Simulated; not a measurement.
**C₇H₁₀: one molecule under many settings**

How do the results and run time of C₇H₁₀ respond when the settings are drawn wide?

Method: the settings change from run to run; program: unnamed code, Gaussian basis.

1 further run of the same task is left out (set aside as unsound or not needed).

### Step 1. The geometry

The geometry comes from an earlier relaxation with PBE0-D4 in a triple-zeta def2 set; it is a stationary point, not always the lowest conformer.

SMILES `C/C=C1\C=CCC1`, 17 atoms, charge 0, spin multiplicity 1.

Atoms are counted from 1 here; the program's logs count them from 0.

Bond lengths: C1–C2 1.490 Å, C1–H8 1.095 Å, C1–H9 1.090 Å, C1–H10 1.095 Å, C2–C3 1.336 Å, C2–H11 1.088 Å, C3–C4 1.456 Å, C3–C7 1.517 Å, C4–C5 1.336 Å, C4–H12 1.082 Å, C5–C6 1.497 Å, C5–H13 1.084 Å, C6–C7 1.540 Å, C6–H14 1.097 Å, C6–H15 1.095 Å, C7–H16 1.093 Å, C7–H17 1.092 Å. Angles: C2–C1–H8 111.1°, C2–C1–H9 112.4°, C2–C1–H10 111.1°, H8–C1–H9 107.7°, H8–C1–H10 106.5°, H9–C1–H10 107.8°, C1–C2–C3 126.4°, C1–C2–H11 115.9°, C3–C2–H11 117.7°, C2–C3–C4 128.0°, C2–C3–C7 125.4°, C4–C3–C7 106.6°, C3–C4–C5 111.4°, C3–C4–H12 124.0°, C5–C4–H12 124.6°, C4–C5–C6 112.2°, C4–C5–H13 124.9°, C6–C5–H13 122.9° and more.

### Step 2. B97/def2-TZVP

Options: atoms shaken by 0.03 Å, finite nuclei, high accuracy, the search for lower states set to off.

in.yaml

```yaml
crystal:
  periodic: [false, false, false]
  atoms:
    - {symbol: C, position_ang: [1.927010, -1.864886, -0.479992]}
    - {symbol: C, position_ang: [0.554015, -1.485171, 0.088195]}
    - {symbol: C, position_ang: [0.026631, -0.279041, 0.109063]}
    - {symbol: C, position_ang: [0.562048, 1.001128, -0.452817]}
    - {symbol: C, position_ang: [-0.319451, 2.009038, -0.218591]}
    - {symbol: C, position_ang: [-1.616580, 1.529465, 0.340533]}
    - {symbol: C, position_ang: [-1.310952, 0.048102, 0.713182]}
    - {symbol: H, position_ang: [1.816909, -2.538069, -1.247079]}
    - {symbol: H, position_ang: [2.376969, -0.983663, -0.835726]}
    - {symbol: H, position_ang: [2.520749, -2.218135, 0.291156]}
    - {symbol: H, position_ang: [0.042148, -2.307223, 0.535921]}
    - {symbol: H, position_ang: [1.549215, 1.075713, -0.884888]}
    - {symbol: H, position_ang: [-0.176795, 2.995288, -0.630587]}
    - {symbol: H, position_ang: [-2.459351, 1.642241, -0.331473]}
    - {symbol: H, position_ang: [-1.902230, 2.104936, 1.228637]}
    - {symbol: H, position_ang: [-1.375250, -0.085953, 1.728572]}
    - {symbol: H, position_ang: [-2.108130, -0.635477, 0.292940]}
basis:
  gaussian: {orbitals: def2-TZVP, nuclear_model: gaussian}
hamiltonian: {xc: {name: B97}}
accuracy: high
scf: {lower_state_search: off}
```

On the command line:

```console
$ dft run in.yaml --threads 2 --pin off --events-out ev --progress --plain --max-ram 32768MiB --backend cuda --devices 0, --max-vram 18GiB
```

The log of the run:

```text
Functional definition: B97
  name "B97"
  cite "Becke, J. Chem. Phys. 107, 8554 (1997) doi:10.1063/1.475007"
  parameter cx = 0.1943
  parameter cx0 = 0.8094
  parameter cx1 = 0.5073
  parameter cx2 = 0.7481
  parameter css0 = 0.1737
  parameter css1 = 2.3487
  parameter css2 = -2.4868
  parameter cos0 = 0.9454
  parameter cos1 = 0.7471
  parameter cos2 = -4.5961
  exchange = spin_sum(e_x_unif_s*poly(b97_u_x, cx0, cx1, cx2)) + cx*exact_x
  correlation = spin_sum(e_c_pw_same_spin*poly(b97_u_same, css0, css1, css2))
      + integral(e_c_pw_opposite_spin*poly(b97_u_opposite, cos0, cos1, cos2))
these checks for a lower state are left out or cut short: stability, starts, cluster_reference, orbital_swaps, neighbouring_geometries, increment
5220 factors; integrals over basis functions are off by at most 3.2e-8 eV
mean field evaluation 1: about -7406.6007 eV, gradient 7.7e1 eV
mean field evaluation 2: about -7399.6748 eV, gradient 9.2e1 eV
mean field evaluation 4: about -7420.7041 eV, gradient 7.8e0 eV
mean field evaluation 8: about -7421.0622 eV, gradient 8.0e-1 eV
mean field evaluation 16: about -7421.0638 eV, gradient 4.0e-4 eV
mean field -7421.06379137 eV, -272.7190641553 hartree, gradient 4.3e-8 eV, S^2 0.000000; 0 other end points of the search recorded, 0 dependent functions left out
reference -7421.06379430 eV, -272.7190642627 hartree; 26, 26 occupied and 251, 251 virtual orbitals, 5220 factors
Total energy: -7421.06379430 eV, -272.7190642627 hartree
Checks for a lower state left out: stability, starts, cluster_reference, orbital_swaps, neighbouring_geometries, increment
```

Run time: 11 s. Hardware: 1 × H100 (card shared with other runs) with 2 threads of AMD EPYC 7R13, shared host; peak host memory 1.4 GiB.

### Step 3. MP2/def2-SVP

Set apart from the defaults: charge -1, multiplicity 2, atoms shaken by 0.08 Å.

in.yaml

```yaml
crystal:
  periodic: [false, false, false]
  atoms:
    - {symbol: C, position_ang: [1.901527, -1.885505, -0.513707]}
    - {symbol: C, position_ang: [0.646194, -1.507879, 0.189322]}
    - {symbol: C, position_ang: [0.051372, -0.248064, 0.101395]}
    - {symbol: C, position_ang: [0.515632, 0.923625, -0.388935]}
    - {symbol: C, position_ang: [-0.189955, 1.850923, -0.185570]}
    - {symbol: C, position_ang: [-1.660225, 1.671193, 0.379568]}
    - {symbol: C, position_ang: [-1.416529, -0.093770, 0.529464]}
    - {symbol: H, position_ang: [1.819610, -2.477705, -1.403840]}
    - {symbol: H, position_ang: [2.491889, -0.980480, -0.980638]}
    - {symbol: H, position_ang: [2.509201, -2.232924, 0.251830]}
    - {symbol: H, position_ang: [-0.147752, -2.365067, 0.508089]}
    - {symbol: H, position_ang: [1.575176, 1.152932, -0.800016]}
    - {symbol: H, position_ang: [-0.160960, 2.963216, -0.737644]}
    - {symbol: H, position_ang: [-2.506448, 1.492506, -0.349125]}
    - {symbol: H, position_ang: [-1.958691, 2.103074, 1.128707]}
    - {symbol: H, position_ang: [-1.310050, -0.009453, 1.767653]}
    - {symbol: H, position_ang: [-2.086224, -0.609213, 0.278209]}
basis:
  gaussian: {orbitals: def2-SVP}
total_charge: -1
magnetization: {spin_polarized: true, initial_magnetization: 1}
hamiltonian: {xc: {name: HF}}
correlation: {method: mp2}
```

On the command line:

```console
$ dft run in.yaml --threads 2 --pin off --events-out ev --progress --plain --max-ram 32768MiB --backend cpu
```

The log of the run:

```text
Functional definition: HF
  name "HF"
  cite "Fock, Z. Phys. 61, 126 (1930) doi:10.1007/BF01340294"
  parent pbe
  exchange = exact_x
  correlation = 0
1537 factors; integrals over basis functions are off by at most 1.3e-3 eV
mean field evaluation 1: about -7352.3942 eV, gradient 2.3e1 eV
mean field evaluation 2: about -7352.4056 eV, gradient 2.3e1 eV
mean field evaluation 4: about -7356.1259 eV, gradient 3.4e0 eV
mean field evaluation 8: about -7356.2455 eV, gradient 1.6e-1 eV
mean field -7356.24618692 eV, -270.3370611266 hartree, gradient 2.9e-6 eV, S^2 0.816977; 0 other end points of the search recorded, 0 dependent functions left out
7 core orbitals not correlated: weight in the atoms' cores, before any rotation towards them, 1.000 or more for the frozen orbitals, at most 0.000 for the correlated occupied ones
reference -7356.24618692 eV, -270.3370611266 hartree; 20, 19 occupied and 121, 122 virtual orbitals, 1537 factors
second order -26.26912056 eV of doubles, -0.00000000 eV of singles
Total energy: -7382.51530748 eV, -271.3024335014 hartree
```

Run time: 5 s. Hardware: 2 threads of AMD EPYC 7R13, shared host; peak memory 0.44 GiB.

⟨S²⟩ 0.817.

### Step 4. HSE06/aug-cc-pVTZ

Options: atoms shaken by 0.08 Å, D3(BJ) with three-body dispersion, the search for lower states set to full.

in.yaml

```yaml
crystal:
  periodic: [false, false, false]
  atoms:
    - {symbol: C, position_ang: [1.853642, -1.831983, -0.389319]}
    - {symbol: C, position_ang: [0.649232, -1.373797, 0.341900]}
    - {symbol: C, position_ang: [-0.099943, -0.250635, 0.302338]}
    - {symbol: C, position_ang: [0.459676, 1.008162, -0.435238]}
    - {symbol: C, position_ang: [-0.280437, 1.894735, -0.271792]}
    - {symbol: C, position_ang: [-1.619048, 1.728088, 0.334232]}
    - {symbol: C, position_ang: [-1.302038, 0.008262, 0.757807]}
    - {symbol: H, position_ang: [1.691785, -2.617554, -1.044643]}
    - {symbol: H, position_ang: [2.492547, -0.924916, -0.714721]}
    - {symbol: H, position_ang: [2.444664, -2.199704, 0.302182]}
    - {symbol: H, position_ang: [0.116508, -2.287731, 0.463790]}
    - {symbol: H, position_ang: [1.500529, 1.173436, -0.779201]}
    - {symbol: H, position_ang: [-0.197737, 2.964902, -0.390539]}
    - {symbol: H, position_ang: [-2.491201, 1.544085, -0.544329]}
    - {symbol: H, position_ang: [-1.978139, 2.087908, 1.198182]}
    - {symbol: H, position_ang: [-1.467141, -0.014217, 1.787857]}
    - {symbol: H, position_ang: [-2.179825, -0.534637, 0.285873]}
basis:
  gaussian: {orbitals: aug-cc-pVTZ}
hamiltonian: {xc: {name: HSE06}, dispersion: d3bjatm}
scf: {lower_state_search: full}
```

On the command line:

```console
$ dft run in.yaml --threads 2 --pin off --events-out ev --progress --plain --max-ram 32768MiB --backend cuda --devices 0, --max-vram 18GiB
```

The log of the run:

```text
Functional definition: HSE06
  name "HSE06"
  cite "Heyd, Scuseria & Ernzerhof, J. Chem. Phys. 118, 8207 (2003) doi:10.1063/1.1564060"
  cite "Krukau, Vydrov, Izmaylov & Scuseria, J. Chem. Phys. 125, 224106 (2006) doi:10.1063/1.2404663"
  cite "Heyd & Scuseria, J. Chem. Phys. 120, 7274 (2004) doi:10.1063/1.1668634"
  cite "Ernzerhof & Perdew, J. Chem. Phys. 109, 3313 (1998) doi:10.1063/1.476928"
  cite "Perdew, Burke & Ernzerhof, Phys. Rev. Lett. 77, 3865 (1996) doi:10.1103/PhysRevLett.77.3865"
  parent pbe
  parameter a = 0.25
  parameter omega = 0.11/bohr
  # The whole range is PBE's own exchange, as in plane waves. The composition of these papers is wPBEh.
  exchange = pbe_x - a*pbe_x_sr(omega) + a*exact_x_sr(omega)
  correlation = pbe_c
2019 factors; their error is unknown
207 factors; integrals over basis functions are off by at most 1.1e-6 eV
mean field evaluation 1: about -7389.4070 eV, gradient 9.2e1 eV
mean field evaluation 2: about -7357.2320 eV, gradient 1.4e2 eV
mean field evaluation 4: about -7408.9649 eV, gradient 1.8e1 eV
mean field evaluation 8: about -7409.7024 eV, gradient 1.6e-1 eV
mean field evaluation 16: about -7409.6577 eV, gradient 4.6e-4 eV
mean field -7409.65766531 eV, -272.2998967540 hartree, gradient 2.7e-5 eV, S^2 0.000000; 0 other end points of the search recorded, 0 dependent functions left out
reference -7409.65774656 eV, -272.2998997398 hartree; 26, 26 occupied and 526, 526 virtual orbitals, 2019 factors
Total energy: -7409.91909858 eV, -272.3095042494 hartree
```

It took 4.4 s on 1 × H100 (card shared with other runs) with 2 threads of AMD EPYC 7R13, shared host; peak host memory 1.1 GiB.

### Step 5. SPW92/x2c-TZVPPall

in.yaml

```yaml
crystal:
  periodic: [false, false, false]
  atoms:
    - {symbol: C, position_ang: [1.900044, -1.824718, -0.490615]}
    - {symbol: C, position_ang: [0.563965, -1.482102, 0.072614]}
    - {symbol: C, position_ang: [0.002129, -0.270589, 0.101335]}
    - {symbol: C, position_ang: [0.540855, 0.980096, -0.414144]}
    - {symbol: C, position_ang: [-0.340105, 1.976699, -0.293030]}
    - {symbol: C, position_ang: [-1.628649, 1.522786, 0.320015]}
    - {symbol: C, position_ang: [-1.355541, 0.053995, 0.694789]}
    - {symbol: H, position_ang: [1.812214, -2.570847, -1.287703]}
    - {symbol: H, position_ang: [2.412481, -0.955649, -0.904342]}
    - {symbol: H, position_ang: [2.549978, -2.263144, 0.274495]}
    - {symbol: H, position_ang: [0.001316, -2.310116, 0.499802]}
    - {symbol: H, position_ang: [1.526317, 1.081221, -0.850218]}
    - {symbol: H, position_ang: [-0.170176, 2.996898, -0.616771]}
    - {symbol: H, position_ang: [-2.453086, 1.619580, -0.396426]}
    - {symbol: H, position_ang: [-1.907661, 2.131908, 1.185639]}
    - {symbol: H, position_ang: [-1.324610, -0.065653, 1.781245]}
    - {symbol: H, position_ang: [-2.129480, -0.620375, 0.323322]}
basis:
  gaussian: {orbitals: x2c-TZVPPall}
hamiltonian: {xc: {name: SPW92}}
output: {forces: true}
```

Same command.

The log of the run:

```text
Functional definition: SPW92
  name "SPW92"
  cite "Dirac, Proc. Camb. Phil. Soc. 26, 376 (1930) doi:10.1017/S0305004100016108"
  cite "Slater, Phys. Rev. 81, 385 (1951) doi:10.1103/PhysRev.81.385"
  cite "Perdew & Wang, Phys. Rev. B 45, 13244 (1992) doi:10.1103/PhysRevB.45.13244"
  exchange = slater_x
  correlation = pw_c
1850 factors; their error is unknown
mean field evaluation 1: about -7334.0130 eV, gradient 9.7e1 eV
mean field evaluation 2: about -7288.4144 eV, gradient 1.6e2 eV
mean field evaluation 4: about -7355.9821 eV, gradient 2.4e1 eV
mean field evaluation 8: about -7357.3457 eV, gradient 3.2e-1 eV
mean field evaluation 16: about -7357.2932 eV, gradient 1.3e-3 eV
mean field -7357.29320140 eV, -270.3755381988 hartree, gradient 4.7e-5 eV, S^2 0.000000; 0 other end points of the search recorded, 0 dependent functions left out
the calculation of the forces begins
reference -7357.29324892 eV, -270.3755399454 hartree; 26, 26 occupied and 331, 331 virtual orbitals, 1850 factors
Total energy: -7357.29324892 eV, -270.3755399454 hartree
Relativity: scalar
Atom 0 at     1.900044    -1.824718    -0.490615 Å, force    -0.568815     0.156857     0.241149 eV/Å
Atom 1 at     0.563965    -1.482102     0.072614 Å, force     0.493659     0.020922    -0.230964 eV/Å
Atom 2 at     0.002129    -0.270589     0.101335 Å, force    -0.125158     0.459871    -0.033824 eV/Å
Atom 3 at     0.540855     0.980096    -0.414144 Å, force    -0.340248    -0.481519     0.258376 eV/Å
Atom 4 at    -0.340105     1.976699    -0.293030 Å, force    -0.381809    -0.225944     0.209628 eV/Å
Atom 5 at    -1.628649     1.522786     0.320015 Å, force     0.549631    -0.300571    -0.079561 eV/Å
Atom 6 at    -1.355541     0.053995     0.694789 Å, force     0.366200     0.356088    -0.339116 eV/Å
Atom 7 at     1.812214    -2.570847    -1.287703 Å, force    -0.010243    -0.193640    -0.192193 eV/Å
Atom 8 at     2.412481    -0.955649    -0.904342 Å, force     0.126505     0.280978    -0.114879 eV/Å
Atom 9 at     2.549978    -2.263144     0.274495 Å, force     0.164416    -0.118673     0.178640 eV/Å
Atom 10 at     0.001316    -2.310116     0.499802 Å, force    -0.176632    -0.241835     0.126186 eV/Å
Atom 11 at     1.526317     1.081221    -0.850218 Å, force     0.334673     0.001190    -0.146452 eV/Å
Atom 12 at    -0.170176     2.996898    -0.616771 Å, force     0.047280     0.308207    -0.096333 eV/Å
Atom 13 at    -2.453086     1.619580    -0.396426 Å, force    -0.214336     0.036126    -0.182061 eV/Å
Atom 14 at    -1.907661     2.131908     1.185639 Å, force    -0.082324     0.169166     0.213335 eV/Å
Atom 15 at    -1.324610    -0.065653     1.781245 Å, force     0.013371    -0.034997     0.282257 eV/Å
Atom 16 at    -2.129480    -0.620375     0.323322 Å, force    -0.196172    -0.192226    -0.094189 eV/Å
Dipole moment:    -0.063011     0.038354     0.014090 e Å
```

Wall time 3.2 s (1 × H100 (card shared with other runs) with 2 threads of AMD EPYC 7R13, shared host); peak host memory 0.89 GiB.

Largest force 0.644 eV/Å, dipole 0.36 D.

[end of part 1 of 2]
